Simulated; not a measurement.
# Cs2HfF6: normal modes, part 2 of 2

This session takes Cs2HfF6 and sets out to relax the cell and get the zone-centre phonons.

DFT PBEsol, scalar-relativistic, plane waves, PAW. Earlier steps stand in the parts before.

## Step 4: The relaxation

input.yaml

```yaml
crystal:
  lattice:
    - [6.356012158, 0.0, 0.0]
    - [-3.178006079, 5.5044679956, 0.0]
    - [0.0, 0.0, 4.9772433029]
  atoms:
    - { symbol: Cs, position: [0.3333333333, 0.6666666667, 0.6948060291] }
    - { symbol: Cs, position: [0.6666666667, 0.3333333333, 0.3051939709] }
    - { symbol: Hf, position: [0.0, 0.0, 0.0] }
    - { symbol: F, position: [0.1521039136, 0.8478960864, 0.2220053309] }
    - { symbol: F, position: [0.1521039136, 0.3042078271, 0.2220053309] }
    - { symbol: F, position: [0.6957921729, 0.8478960864, 0.2220053309] }
    - { symbol: F, position: [0.8478960864, 0.1521039136, 0.7779946691] }
    - { symbol: F, position: [0.3042078271, 0.1521039136, 0.7779946691] }
    - { symbol: F, position: [0.8478960864, 0.6957921729, 0.7779946691] }
basis:
  ecutwfc: 420
kpoints:
  mp_grid: { grid: [6, 6, 6] }
hamiltonian:
  xc: pbesol
scf:
  occupations: { method: gaussian, width: 0.02 }
output:
  forces: true
  stress: true
  eigenvalues: true
  write_density: true
  write_potential: true
  elf: true
  volumetric_format: npy
relax:
  adjacent_minimum: "off"
  f_tol: 0.005
  max_steps: 80
  cell: { stress_tol: 0.05 }
```

Run with:

```
$ dft run input.yaml --threads 2 --pin off --max-ram 5120MiB --backend cpu --events-out ev --progress --plain --runs-dir out
```

The log of the run, cut to the lines that bear on the results:

```text
Warning: RAYON_NUM_THREADS=2 ignored (pool sized by the plan → 2); use --threads N
[...]
Pseudopotentials: kind: paw
Pseudopotential: Cs, paw, valence charge 9, recommended cutoff 420 eV (normal), Cs.paw
Pseudopotential: Hf, paw, valence charge 26, recommended cutoff 420 eV (normal), Hf.paw
Pseudopotential: F, paw, valence charge 7, recommended cutoff 420 eV (normal), F.paw
Functional definition: PBEsol
[...]
Crystal: 9 atoms, lattice volume = 174.136 Å³
Basis set: ecut = 420 eV, 3425 PW (Γ), exchange–correlation on 90×90×72 points (8 copies of the dense FFT grid, shifted against one another)
Bands: 52, of which v1, the nominal top of the filled ones, is band 43 counted from 1 (42 counted from 0)
Symmetry: 12 space group operations
Space group: P-3m1 (ITA 164), of the structure as read, at distance tolerance 5.6e-5 Å
k-points: 34 of 216
[...]
  cell:  # Å, volume = 173.8848 Å³
    - [6.344409381750933, 0.0, 0.0]
    - [-3.1722046908754664, 5.494419696604632, -1.2656149526284137e-34]
    - [0.0, -1.1443928009138198e-34, 4.98825307668543]
  atoms:
    - { symbol: Cs, position: [0.33333333333333337, 0.6666666666666669, 0.6968084003037598] }
    - { symbol: Cs, position: [0.6666666666666666, 0.3333333333333333, 0.30319159969624027] }
    - { symbol: Hf, position: [-2.188529539100608e-21, -4.377059078201252e-21, 1.2101770068559304e-21] }
    - { symbol: F, position: [0.15216234660279365, 0.8478376533972064, 0.22193729947434676] }
    - { symbol: F, position: [0.15216234660279362, 0.3043246932055873, 0.22193729947434676] }
    - { symbol: F, position: [0.6956753067944128, 0.8478376533972064, 0.22193729947434676] }
    - { symbol: F, position: [0.8478376533972063, 0.1521623466027936, 0.7780627005256533] }
    - { symbol: F, position: [0.3043246932055872, 0.1521623466027936, 0.7780627005256533] }
    - { symbol: F, position: [0.8478376533972063, 0.6956753067944128, 0.7780627005256533] }
```

It took 34 s on 2 threads of Arm Neoverse V1, shared host; peak memory 0.62 GiB.

Step by step:

```csv
step,energy from step 1 (eV/cell),largest force component (eV/Å),pressure (GPa),volume (Å³)
1,0.0000,0.0183,-0.09,174.14
2,-0.0012,0.0040,0.01,173.88
3,-0.0006,0.0040,0.00,173.88
```

Step 1 is the start. Step 3 repeats the geometry before it on a plane-wave basis chosen anew for that cell, so its energy need not be comparable with the rows above.

|  | before | after | change |
| --- | --- | --- | --- |
| a (Å) | 6.356 | 6.344 | -0.2 % |
| b (Å) | 6.356 | 6.344 | -0.2 % |
| c (Å) | 4.977 | 4.988 | +0.2 % |
| volume (Å³/atom) | 19.35 | 19.32 | -0.1 % |
| shortest distance (Å) | 2.006 | 2.005 | 0.0 % |
| space group (0.01 Å) | P-3m1 | P-3m1 | same |

Forces and stress were held to the start's 12 operations: a distortion of lower symmetry was not tested.

Density in a lattice plane of the grid's cell (edges 6.34 and 6.34 Å, at 0.222 of the third edge), which holds F.

Ten even steps from '0' (0.01 e/Å³) to '9' (12.01 e/Å³):
```
000012100000000001210000
001365200000000136520000
014995100000000389510000
014752000000001475200000
012210000000001221000000
000000000000000000000000
000000000000000000000000
000000000000000000000000
000000000000000000000000
000000000000000000000000
000000000000000000000000
000022100000000000000000
001475200000000000000000
014995100000000000000000
014641000000000000000000
011110000000000000000000
000000000000000000000000
000000000000000000000000
000000000000000000000000
000000000000000000000000
```
Columns run along the first of these edges and rows up along the second, over one cell in 24 and 20 even steps from the bottom left corner. Atoms in the plane (fractional): F at (0.15, 0.85), F at (0.15, 0.30), F at (0.70, 0.85).

ELF in the same plane.

Ten even steps from ' ' (0.00) to '@' (0.89):
```
....==##%%%%@@%%++..        ::**%%%%%%%%##--....
..==%%%%##%%@@%%++..      --**%%%%##%%%%##::    
==%%%%**++%%@@##--      ::**%%@@**++%%%%**..  ..
##%%%%##%%@@%%++..      ==##@@%%##%%%%##--    --
##%%@@@@@@##++..      ..++##@@@@@@%%##==..  ..==
**##%%##**--..        ..==**##%%##++::        --
::====--..              ::--==--::            ..
                                  ..::--::..    
            ....              ::==##%%%%##++::  
      ..--==++==--..      ::++%%@@@@@@@@@@%%++::
    ::++##%%%%##++..    ::##@@@@@@@@@@@@@@@@**..
  --##%%@@@@@@%%++..  ..##@@@@@@##**%%@@@@@@==  
::##%%%%##%%@@%%==    ++@@@@@@++--==%%@@@@##::  
**%%%%****%%@@**::  ::##@@@@##====##@@@@%%--  ..
##%%%%##%%%%##--    ==%%@@@@%%##%%@@@@%%==    --
##%%%%%%%%**--      ++%%@@@@@@@@@@@@%%==..  ..==
==++++++--..        --##@@@@@@@@%%**::        ::
........            ..==##%%##++::              
....    ..::--::..    ..::--..    ..::--::..    
....  ::++####**--              --**####++::  ..
```
Columns run along the first of these edges and rows up along the second, over one cell in 24 and 20 even steps from the bottom left corner. Atoms in the plane (fractional): F at (0.15, 0.85), F at (0.15, 0.30), F at (0.70, 0.85).

Both are smooth fields of the valence electrons: close to the nuclei they are not physical.

Outside the cores ELF peaks at 0.83 in the shell around F, 0.5 Å from F.

## Step 5: The undisturbed cell

input.yaml

```yaml
crystal:
  lattice:
    - [6.3444093818, 0.0, 0.0]
    - [-3.1722046909, 5.4944196966, 0.0]
    - [0.0, 0.0, 4.9882530767]
  atoms:
    - { symbol: Cs, position: [0.3333333333, 0.6666666667, 0.6968084003] }
    - { symbol: Cs, position: [0.6666666667, 0.3333333333, 0.3031915997] }
    - { symbol: Hf, position: [0.0, 0.0, 0.0] }
    - { symbol: F, position: [0.1521623466, 0.8478376534, 0.2219372995] }
    - { symbol: F, position: [0.1521623466, 0.3043246932, 0.2219372995] }
    - { symbol: F, position: [0.6956753068, 0.8478376534, 0.2219372995] }
    - { symbol: F, position: [0.8478376534, 0.1521623466, 0.7780627005] }
    - { symbol: F, position: [0.3043246932, 0.1521623466, 0.7780627005] }
    - { symbol: F, position: [0.8478376534, 0.6956753068, 0.7780627005] }
basis:
  ecutwfc: 420
kpoints:
  mp_grid: { grid: [6, 6, 6] }
hamiltonian:
  xc: pbesol
scf:
  occupations: { method: gaussian, width: 0.05 }
output:
  forces: true
  stress: true
  eigenvalues: true
```

Run with:

```
$ dft run input.yaml --threads 2 --pin off --max-ram 5120MiB --backend cpu --events-out ev --progress --plain --runs-dir out
```

The log of the run, cut to the lines that bear on the results:

```text
Warning: RAYON_NUM_THREADS=2 ignored (pool sized by the plan → 2); use --threads N
[...]
Pseudopotentials: kind: paw
Pseudopotential: Cs, paw, valence charge 9, recommended cutoff 420 eV (normal), Cs.paw
Pseudopotential: Hf, paw, valence charge 26, recommended cutoff 420 eV (normal), Hf.paw
Pseudopotential: F, paw, valence charge 7, recommended cutoff 420 eV (normal), F.paw
Functional definition: PBEsol
[...]
Crystal: 9 atoms, lattice volume = 173.885 Å³
Basis set: ecut = 420 eV, 3425 PW (Γ), exchange–correlation on 90×90×72 points (8 copies of the dense FFT grid, shifted against one another)
Bands: 52, of which v1, the nominal top of the filled ones, is band 43 counted from 1 (42 counted from 0)
Symmetry: 12 space group operations
Space group: P-3m1 (ITA 164), of the structure as read, at distance tolerance 5.6e-5 Å
k-points: 34 of 216
[...]
SCF iter   7: F=-31586.511093 eV  HF=-31586.511093 eV  |F-HF|=9.65e-9  |Δ(HF+E_count)|=   3.47e-7  Δρ=2.43e-6  dr2=7.89e-9  ethr=1.16e-10  ⟨swp⟩=9.7  Hψ=7678  notcnv=0
[...]
SCF converged after 7 iterations
Free energy (F): -31586.511093 eV
[...]
E sigma→0 (E₀):  -31586.511093 eV
Fermi energy:    6.156507 eV
[...]
--- Forces (eV/Å), atoms counted from 1 ---
  atom   1  Cs     0.00000000     0.00000000    -0.00398203
  atom   2  Cs     0.00000000    -0.00000000     0.00398203
  atom   3  Hf     0.00000000     0.00000000     0.00000000
  atom   4  F     -0.00109720     0.00063347    -0.00351185
  atom   5  F      0.00000000    -0.00126694    -0.00351185
  atom   6  F      0.00109720     0.00063347    -0.00351185
  atom   7  F      0.00109720    -0.00063347     0.00351185
  atom   8  F     -0.00109720    -0.00063347     0.00351185
[...]
--- Stress (GPa, compression-positive) ---
       -0.019357       0.000000      -0.000000
        0.000000      -0.019357      -0.000000
       -0.000000      -0.000000       0.044870
  P = ⅓ Tr σ = 0.0021 GPa (0.021 kbar)
--- Band table (eV; the first three rows and the last of 34) ---
[...]
```

Run time: 9.4 s. Hardware: 2 threads of Arm Neoverse V1, shared host; peak memory 0.6 GiB.

Reference values: F = -31586.5111 eV; pressure 0.00 GPa; largest force 0.004 eV/Å; gap on the mesh 7.39 eV.

## Step 6: Normal modes

Edit input.yaml of step 5 so:

```diff
@@ -24,4 +24,8 @@
 output:
-  forces: true
-  stress: true
   eigenvalues: true
+phonons:
+  method: fd
+  supercell: [1, 1, 1]
+  amplitude: 0.02
+  eigenvectors: true
+  dielectric: false
```

Run with:

```
$ dft run input.yaml --threads 2 --pin off --max-ram 5120MiB --backend cpu --events-out ev --progress --plain --runs-dir out
```

The log of the run, cut to the lines that bear on the results:

```text
Warning: RAYON_NUM_THREADS=2 ignored (pool sized by the plan → 2); use --threads N
[...]
Pseudopotentials: kind: paw
Pseudopotential: Cs, paw, valence charge 9, recommended cutoff 420 eV (normal), Cs.paw
Pseudopotential: Hf, paw, valence charge 26, recommended cutoff 420 eV (normal), Hf.paw
Pseudopotential: F, paw, valence charge 7, recommended cutoff 420 eV (normal), F.paw
Functional definition: PBEsol
[...]
Crystal: 9 atoms, lattice volume = 173.885 Å³
Basis set: ecut = 420 eV, 3425 PW (Γ), exchange–correlation on 90×90×72 points (8 copies of the dense FFT grid, shifted against one another)
Bands: 52, of which v1, the nominal top of the filled ones, is band 43 counted from 1 (42 counted from 0)
Symmetry: 12 space group operations
k-points: 34 of 216
[...]
  atom   7  F      0.00108498    -0.00062641     0.00350323
  atom   8  F     -0.00108498    -0.00062641     0.00350323
[...]
--- Band table (eV; the first three rows and the last of 34) ---
[...]
--- Phonons: 7 displaced members + reference (amplitude 0.02 Å, Σ member SCF iterations 62) ---
  symmetry images taken by strict's conditions (phonons.symmetry_images: auto; settled by no image being taken that strict refuses)
  ASR residual: 3.399e-2 → 0.000e0 eV/Å²; symmetrization residual: 6.052e-3 eV/Å²
  largest component of a force at the reference: 4.0e-3 eV/Å
  ASR residual per site (eV/Å²): 4.84e-4 4.84e-4 3.40e-2 5.80e-3 6.70e-3 5.80e-3 5.80e-3 5.80e-3 6.70e-3
  Γ frequencies (cm⁻¹): 0.00 0.00 0.00 50.62 56.74 59.05 62.65 62.65 69.78 69.78 70.26 70.26 129.67 129.67 144.91 157.63 191.56 191.56 227.33 227.33 238.96 456.60 461.64 461.64 469.39 469.39 571.91
  density of states and harmonic sums: on the 11×11×13 q-mesh, interpolated from the force constants of a 1×1×1 supercell (no non-analytic term)
  largest difference from the sums on the solved wave vectors: F 8.14e-1 eV, S 1.06e-3 and C_V 2.47e-4 eV/K
[...]
```

Wall time 4.1 min (2 threads of Arm Neoverse V1, shared host); peak memory 1 GiB.

Wavenumbers in cm⁻¹, from the file of eigenvectors (i: imaginary; no LO–TO term): 1: 0, 2: 0, 3: 0, 4: 51, 5: 57, 6: 59, 7: 63, 8: 63, 9: 70, 10: 70, 11: 70, 12: 70, 13: 130, 14: 130, 15: 145, 16: 158, 17: 192, 18: 192, 19: 227, 20: 227, 21: 239, 22: 457, 23: 462, 24: 462, 25: 469, 26: 469, 27: 572. Three modes near zero are the rigid translations.

## Step 7: Results

This closing draws on all 2 parts. Changes of volume or cell count from the first structure of part 1.

| quantity | value |
| --- | --- |
| relaxed cell | a = 6.344 Å, b = 6.344 Å, c = 4.988 Å, α = 90.00°, β = 90.00°, γ = 120.00° |
| space group (0.01 Å) | P-3m1 (No. 164) |
| volume | 19.32 Å³/atom |
| formation energy (elements from runs with the same settings, not shown) | -3.45 eV/atom |
| modes | 27 from 0 to 572 cm⁻¹ |

**Reading.** The cell shrank by 1.7 % in volume on relaxing. The start is a reported cell, which holds thermal expansion that this zero-temperature run lacks. The cell is stable against its own zone-centre modes, which says nothing of other wave vectors. Spin-orbit coupling is left out, which matters for the bands of Hf.
